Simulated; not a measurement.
# AlAs+ (quartet): one geometry, many settings at distance Al1–As2 = 4.110 Å

What do other methods and options give for AlAs+ (quartet) at this geometry, and how long do they take?

Program: an electronic-structure code, Gaussian basis. Level of theory: the settings change from run to run. These are calculated values, not measurements.

16 further runs of the same task are left out: 2 for a known fault of the program, 13 that didn't finish, 1 set aside as unsound or not needed.

## 1. What is computed

The geometry derives from a PBE0/def2-TZVP stationary point (not a proven minimum). One bond is set to the value named and the two fragments are kept rigid. No spin-orbit coupling is included. 

2 atoms, charge 1, spin multiplicity 4.

Atoms are counted from 1 here; the program's logs count them from 0.

No contacts short enough for the rule that draws bonds.

## 2. MRCISD+Q(relaxed)(5,6)/cc-pVDZ

in.yaml reads:

```yaml
crystal:
  periodic: [false, false, false]
  atoms:
    - {symbol: Al, position_ang: [0.000000, 0.000000, 0.000000]}
    - {symbol: As, position_ang: [0.000000, 0.000000, 4.110000]}
basis:
  gaussian: {orbitals: cc-pVDZ}
total_charge: 1
magnetization: {spin_polarized: false, initial_magnetization: 3}
correlation: {method: fic_mrcisd_q_relaxed, electrons: outside_noble_gas, active_space: {window: {electrons: 5, orbitals: 6}}}
```

On the command line:

```console
$ dft run in.yaml --threads 1 --pin off --events-out ev --progress --plain --max-ram 2393MiB
```

The program printed:

```text
Functional definition: HF
  name "HF"
  cite "Fock, Z. Phys. 61, 126 (1930) doi:10.1007/BF01340294"
  parent pbe
  exchange = exact_x
  correlation = 0
511 factors; integrals over basis functions are off by at most 3.0e-4 eV
mean field evaluation 1: about -67370.5896 eV, gradient 7.2e0 eV
mean field evaluation 2: about -67370.5912 eV, gradient 7.2e0 eV
mean field evaluation 4: about -67370.9905 eV, gradient 8.4e-1 eV
mean field evaluation 8: about -67371.0001 eV, gradient 9.3e-4 eV
mean field -67371.00005510 eV, -2475.8385863209 hartree, gradient 3.1e-6 eV, S^2 3.750000; 0 other end points of the search recorded, 0 dependent functions left out
reference -67371.00005510 eV, -2475.8385863209 hartree; 24, 21 occupied and 21, 24 virtual orbitals, 511 factors
state -67371.72717792 eV, -2475.8653075917 hartree
contracted CI cycle   1: correlation 0.00000000 eV, 0.0000000000 hartree, residual 9.14e0 eV
contracted CI cycle   2: correlation -2.11301487 eV, -0.0776518641 hartree, residual 1.23e0 eV
contracted CI cycle   3: correlation -2.17163359 eV, -0.0798060625 hartree, residual 5.19e-1 eV
contracted CI cycle   4: correlation -2.18106755 eV, -0.0801527542 hartree, residual 2.43e-1 eV
contracted CI cycle   5: correlation -2.18283202 eV, -0.0802175970 hartree, residual 6.58e-2 eV
contracted CI cycle   6: correlation -2.18297521 eV, -0.0802228591 hartree, residual 1.89e-2 eV
contracted CI cycle   7: correlation -2.18298536 eV, -0.0802232322 hartree, residual 5.76e-3 eV
contracted CI cycle   8: correlation -2.18298650 eV, -0.0802232741 hartree, residual 2.16e-3 eV
contracted CI cycle   9: correlation -2.18298666 eV, -0.0802232802 hartree, residual 7.79e-4 eV
state -67371.72717792 eV, -2475.8653075917 hartree; corrected -67374.05212278 eV, -2475.9507477394 hartree
Total energy: -67374.05212278 eV, -2475.9507477394 hartree
```

It took 2.1 s on 1 thread of Arm Neoverse V2, shared host.

From the report: 24 determinants; active occupations 1.91, 1.00, 1.00, 1.00, 0.05, 0.05.

## 3. NEVPT2(3,4)/cc-pVDZ

in.yaml: that of step 2 with these lines changed.

```diff
@@ -9,2 +9,2 @@
 magnetization: {spin_polarized: false, initial_magnetization: 3}
-correlation: {method: fic_mrcisd_q_relaxed, electrons: outside_noble_gas, active_space: {window: {electrons: 5, orbitals: 6}}}
+correlation: {method: sc_nevpt2, electrons: outside_noble_gas, active_space: {window: {electrons: 3, orbitals: 4}}}
```

The command is unchanged.

The program printed:

```text
Functional definition: HF
  name "HF"
  cite "Fock, Z. Phys. 61, 126 (1930) doi:10.1007/BF01340294"
  parent pbe
  exchange = exact_x
  correlation = 0
511 factors; integrals over basis functions are off by at most 3.0e-4 eV
mean field evaluation 1: about -67370.5896 eV, gradient 7.2e0 eV
mean field evaluation 2: about -67370.5912 eV, gradient 7.2e0 eV
mean field evaluation 4: about -67370.9905 eV, gradient 8.4e-1 eV
mean field evaluation 8: about -67371.0001 eV, gradient 9.3e-4 eV
mean field -67371.00005510 eV, -2475.8385863209 hartree, gradient 3.1e-6 eV, S^2 3.750000; 0 other end points of the search recorded, 0 dependent functions left out
reference -67371.00005510 eV, -2475.8385863209 hartree; 24, 21 occupied and 21, 24 virtual orbitals, 511 factors
state -67371.00005510 eV, -2475.8385863209 hartree
state -67371.00005510 eV, -2475.8385863209 hartree; corrected -67373.21502175 eV, -2475.9199848439 hartree
WARN: 1 active orbitals are nearly empty or full. The corrections depend on them more than the energy does, and are more stable in an active space without them
Total energy: -67373.21502175 eV, -2475.9199848439 hartree
```

It took 1.1 s on 1 thread of Arm Neoverse V2, shared host.

From the report: 2 determinants; active occupations 1.00, 1.00, 1.00, 0.00. The report marks this result as in doubt.

## 4. NEVPT4(SD)(9,8)/STO-3G

in.yaml reads:

```yaml
crystal:
  periodic: [false, false, false]
  atoms:
    - {symbol: Al, position_ang: [0.000000, 0.000000, 0.000000]}
    - {symbol: As, position_ang: [0.000000, 0.000000, 4.110000]}
basis:
  gaussian: {orbitals: STO-3G}
total_charge: 1
magnetization: {spin_polarized: false, initial_magnetization: 3}
correlation: {method: fic_nevpt4_sd, electrons: all, active_space: {window: {electrons: 9, orbitals: 8}}}
```

Launched as before.

The program printed:

```text
Functional definition: HF
  name "HF"
  cite "Fock, Z. Phys. 61, 126 (1930) doi:10.1007/BF01340294"
  parent pbe
  exchange = exact_x
  correlation = 0
257 factors; integrals over basis functions are off by at most 3.9e-5 eV
mean field evaluation 1: about -66617.3250 eV, gradient 4.0e0 eV
mean field evaluation 2: about -66617.3256 eV, gradient 4.0e0 eV
mean field evaluation 4: about -66617.4395 eV, gradient 2.6e-1 eV
mean field evaluation 8: about -66617.4414 eV, gradient 1.1e-6 eV
mean field -66617.44136423 eV, -2448.1458152119 hartree, gradient 1.1e-6 eV, S^2 3.750000; 0 other end points of the search recorded, 0 dependent functions left out
reference -66617.44136423 eV, -2448.1458152119 hartree; 24, 21 occupied and 3, 6 virtual orbitals, 257 factors
state -66618.25628255 eV, -2448.1757629079 hartree
state -66618.25628255 eV, -2448.1757629079 hartree; corrected -66618.60646765 eV, -2448.1886319728 hartree
Total energy: -66618.60646765 eV, -2448.1886319728 hartree
```

Run time: 5.5 s. Hardware: 1 thread of Arm Neoverse V2, shared host.

From the report: 402 determinants; active occupations 2.00, 2.00, 1.92, 1.00, 1.00, 1.00, 0.04, 0.04.

## 5. The runs in one table

Where basis and cores are those of an earlier FCI/cc-pVDZ run (-67374.0108 eV), and the state is the same kind, the miss against it is given. † marks a result that the program doubts.

```tsv
level	correlated	functions	energy (eV)	from FCI (meV)	time
MRCISD+Q(relaxed)(5,6)/cc-pVDZ	outside noble gas	45	-67374.0521	-41.3	2.1 s
NEVPT2(3,4)/cc-pVDZ †	outside noble gas	45	-67373.2150	795.8	1.1 s
NEVPT4(SD)(9,8)/STO-3G	all	27	-66618.6065		5.5 s
```

## 6. Outcome

```
quantity                          value
    runs                              3
quickest   NEVPT2(3,4)/cc-pVDZ †, 1.1 s
 slowest  NEVPT4(SD)(9,8)/STO-3G, 5.5 s
```

Total energies in different bases, with other cores or another treatment of relativity can't be set against each other. NEVPT4(SD)(9,8)/STO-3G took 5 times as long as NEVPT2(3,4)/cc-pVDZ †; the jobs differ in more than the method. Among the correlated runs with a miss given, it spans -41 to +796 meV.
